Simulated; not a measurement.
# CdTe: a line through a two-coordinate scan, part 2 of 2

How does the energy of CdTe (F-43m, No. 216; 2 atoms in the cell) vary with equal normal strain along x, y and z, at amplitude of mode 6 (141 cm⁻¹) = −0.070 Å?

DFT PBEsol, scalar-relativistic, plane waves, PAW. Earlier steps stand in the parts before.

### Step 7. Point (−0.070 Å, 1.67 %)

The COD entry's cell or inner coordinates are ideal or old and differ from later refinements, so a difference from it is no clean test against experiment.

File input.yaml:

```yaml
crystal:
  lattice:
    - [0.0, 3.2989959507, 3.2989959507]
    - [3.2989959507, 0.0, 3.2989959507]
    - [3.2989959507, 3.2989959507, 0.0]
  atoms:
    - { symbol: Cd, position: [-0.0108481006, 0.0108481006, -0.0108481006] }
    - { symbol: Te, position: [0.7595570406, 0.7404429594, 0.7595570406] }
basis:
  ecutwfc: 420
kpoints:
  mp_grid: { grid: [8, 8, 8] }
hamiltonian:
  xc: pbesol
  pseudopotentials: { kind: paw, paw: { folder: soft_1 } }
scf:
  occupations: { method: gaussian, width: 0.05 }
output:
  forces: true
  stress: true
  eigenvalues: true
  write_density: true
  write_potential: true
  elf: true
  volumetric_format: npy
```

Run with:

```
dft run input.yaml --threads 1 --pin off --max-ram 2048MiB --backend cpu --events-out ev --progress --plain --runs-dir out
```

The program printed (excerpt; [...] marks lines left out):

```text
[...]
SCF converged after 7 iterations
Free energy (F): -15086.444280 eV
[...]
E sigma→0 (E₀):  -15086.444280 eV
Fermi energy:    6.881574 eV
[...]
--- Forces (eV/Å), atoms counted from 1 ---
  atom   1  Cd    -0.00000000     0.48633927    -0.00000000
  atom   2  Te     0.00000000    -0.48635806    -0.00000000
[...]
--- Stress (GPa, compression-positive) ---
       -1.527141      -0.000000       1.258129
        0.000000      -1.733131       0.000000
        1.258129       0.000000      -1.527141
  P = ⅓ Tr σ = -1.5958 GPa (-15.958 kbar)
--- Band table (eV; the first three rows and the last of 95) ---
  k-point 0: bands = ["-95.3124", "-56.4006", "-56.3994", "-56.3979", "-29.3072", "-29.3059", "-29.2864", "-29.2777", "-29.2735", "-4.3665", "-1.5703", "-1.5123", "-1.4682", "-1.2930", "-1.2865", "6.4453", "6.5819", "6.6664", "7.0967", "11.1169", "11.1668", "11.2932"]
[...]
```

It took 5.9 s on 1 thread of AMD EPYC 9R45 (Zen 5), shared host; peak memory 0.47 GiB.

The maps below are laid out on this run's own conventional cell (a, b, c = 4.665, 4.665, 6.598 Å).

Density in a lattice plane of the grid's cell (edges 4.67 and 6.60 Å, at 0.000 of the third edge), which holds Cd and Te.

Values in e/Å³, 12 rows by 8 columns:
```
10.23  2.57  0.17  0.04  0.02  0.04  0.17  2.57
 0.57  0.26  0.06  0.02  0.01  0.02  0.06  0.26
 0.08  0.06  0.02  0.01  0.01  0.01  0.02  0.06
 0.03  0.02  0.01  0.01  0.01  0.01  0.01  0.02
 0.01  0.01  0.02  0.02  0.03  0.02  0.02  0.01
 0.01  0.01  0.04  0.09  0.12  0.09  0.04  0.01
 0.01  0.03  0.11  0.34  0.53  0.34  0.11  0.03
 0.03  0.06  0.27  1.60  6.89  1.60  0.27  0.06
 0.06  0.10  0.39  3.90 17.99  3.90  0.39  0.10
 0.28  0.21  0.34  1.08  3.85  1.08  0.34  0.21
 5.54  1.41  0.26  0.31  0.39  0.31  0.26  1.41
26.09  6.27  0.28  0.10  0.09  0.10  0.28  6.27
```
Columns run along the first of these edges and rows up along the second, over one cell in 8 and 12 even steps from the bottom left corner. Atoms in the plane (fractional): Cd at (0.00, 0.99), Te at (0.50, 0.26).

ELF in the same plane.

Values, 12 rows by 8 columns:
```
0.58 0.36 0.19 0.10 0.08 0.10 0.19 0.36
0.24 0.20 0.15 0.04 0.01 0.04 0.15 0.20
0.14 0.12 0.06 0.01 0.00 0.01 0.06 0.12
0.05 0.03 0.02 0.01 0.01 0.01 0.02 0.03
0.01 0.01 0.02 0.08 0.13 0.08 0.02 0.01
0.01 0.02 0.18 0.46 0.55 0.46 0.18 0.02
0.01 0.14 0.55 0.60 0.53 0.60 0.55 0.14
0.04 0.32 0.64 0.36 0.12 0.36 0.64 0.32
0.12 0.38 0.65 0.20 0.04 0.20 0.65 0.38
0.18 0.19 0.67 0.45 0.22 0.45 0.67 0.19
0.43 0.29 0.26 0.69 0.62 0.69 0.26 0.29
0.97 0.45 0.18 0.31 0.47 0.31 0.18 0.45
```
Columns run along the first of these edges and rows up along the second, over one cell in 8 and 12 even steps from the bottom left corner. Atoms in the plane (fractional): Cd at (0.00, 0.99), Te at (0.50, 0.26).

Both are smooth fields of the valence electrons: close to the nuclei they are not physical.

Outside the cores ELF peaks at 0.70 beside Te, off the lines to its neighbours, 1.3 Å from Te; 0.70 on the Te–Cd line, 1.3 Å from Te.

That is 54 meV from the zero.

### Step 8. Grid point (−0.070 Å, 2.50 %)

input.yaml: that of step 7 with these lines changed.

```diff
@@ -2,5 +2,5 @@
   lattice:
-    - [0.0, 3.2989959507, 3.2989959507]
-    - [3.2989959507, 0.0, 3.2989959507]
-    - [3.2989959507, 3.2989959507, 0.0]
+    - [0.0, 3.3259278543, 3.3259278543]
+    - [3.3259278543, 0.0, 3.3259278543]
+    - [3.3259278543, 3.3259278543, 0.0]
   atoms:
@@ -21,5 +21 @@
   eigenvalues: true
-  write_density: true
-  write_potential: true
-  elf: true
-  volumetric_format: npy
```

Run with:

```
dft run input.yaml --threads 1 --pin off --max-ram 2048MiB --backend cpu --events-out ev --progress --plain --runs-dir out
```

The program printed (excerpt; [...] marks lines left out):

```text
Warning: <dir> the record states the generating functional pbe (its physics header spells it `PBE`), which answers neither for hamiltonian.xc's functional nor for the pbesol family's — results may be inconsistent (PPs are generated against a specific XC)
[...]
Warning: RAYON_NUM_THREADS=1 ignored (pool sized by the plan → 1); use --threads N
[...]
Pseudopotentials: kind: paw
Pseudopotential: Cd, paw, valence charge 20, recommended cutoff 420 eV (normal), <dir>
Pseudopotential: Te, paw, valence charge 16, recommended cutoff 420 eV (normal), <dir>
Functional definition: PBEsol
[...]
Crystal: 2 atoms, lattice volume = 73.581 Å³
Basis set: ecut = 420 eV, 1459 PW (Γ), exchange–correlation on 64×64×64 points (8 copies of the dense FFT grid, shifted against one another)
Bands: 22, of which v1, the nominal top of the filled ones, is band 18 counted from 1 (17 counted from 0)
Symmetry: 4 space group operations
Space group: Imm2 (ITA 44), of the structure as read, at distance tolerance 4.2e-5 Å
k-points: 95 of 512 (time reversal used)
[...]
SCF iter   1: F=—  HF=-15086.468165 eV  |F-HF|=—  |Δ(HF+E_count)|=         —  Δρ=1.96e-2  dr2=2.06e-1  ethr=3.10e-3  ⟨swp⟩=7.3  Hψ=10572  notcnv=0
[...]
SCF iter   7: F=-15086.422341 eV  HF=-15086.422341 eV  |F-HF|=4.08e-9  |Δ(HF+E_count)|=   1.86e-7  Δρ=3.83e-6  dr2=1.17e-8  ethr=2.78e-10  ⟨swp⟩=7.3  Hψ=10213  notcnv=0
[...]
SCF converged after 7 iterations
Free energy (F): -15086.422341 eV
[...]
E sigma→0 (E₀):  -15086.422341 eV
Fermi energy:    6.530868 eV
[...]
--- Forces (eV/Å), atoms counted from 1 ---
  atom   1  Cd    -0.00000000     0.44643535    -0.00000000
  atom   2  Te     0.00000000    -0.44645565     0.00000000
[...]
--- Stress (GPa, compression-positive) ---
       -2.293604      -0.000000       1.030200
       -0.000000      -2.467134       0.000000
        1.030200       0.000000      -2.293604
  P = ⅓ Tr σ = -2.3514 GPa (-23.514 kbar)
--- Band table (eV; the first three rows and the last of 95) ---
  k-point 0: bands = ["-95.5834", "-56.6704", "-56.6703", "-56.6699", "-29.5802", "-29.5792", "-29.5602", "-29.5509", "-29.5470", "-4.5611", "-1.8166", "-1.7617", "-1.7214", "-1.5584", "-1.5527", "6.1259", "6.2612", "6.3503", "6.7114", "10.8089", "10.8584", "10.9844"]
[...]
```

Run time: 4.4 s. Hardware: 1 thread of AMD EPYC 9R45 (Zen 5), shared host; peak memory 0.49 GiB.

Energy on the map's scale: 76 meV.

### Step 9. Results

This closing draws on all 2 parts.

```
equal normal strain along x, y and z (%)  step  energy (meV)  slope (meV per %)  pressure (GPa)  band gap on the k-mesh (eV)  largest force on an atom (eV/Å)
                                   −2.50     3           102                −50             4.1                         0.81                             0.73
                                   −1.67     4            68                −33             2.7                         0.73                             0.68
                                   −0.83     –            47                −17             1.4                         0.65                             0.62
                                    0.00     5            38                 −3             0.3                         0.58                             0.57
                                    0.83     6            41                  9            −0.7                         0.50                             0.53
                                    1.67     7            54                 21            −1.6                         0.43                             0.49
                                    2.50     8            76                 32            −2.4                         0.36                             0.45
```

Energies count from the relaxed high-symmetry cell. Rows without a step come from runs not printed here or follow by symmetry. Slopes come from the forces (and the stress, where the cell changes), not from differences of energies.

**Reading.** Along the line the energy is lowest at 0.00 %, 38 meV from the zero. A fit to energies and slopes at the lowest point and its two neighbours puts the minimum at 0.212 %, with a curvature of about 16 meV per %². The highest point computed, at −2.50 %, lies 64 meV above the lowest. This is one cut through a surface in two coordinates; the map's lowest point lies off it. These runs have no spin-orbit coupling; with Te it would split and shift bands.

These are semilocal Kohn-Sham gaps, which aren't the measured quantity. Such gaps usually fall short of the measured ones; spin-orbit coupling, left out here, narrows gaps with Te, so the two errors partly cancel.
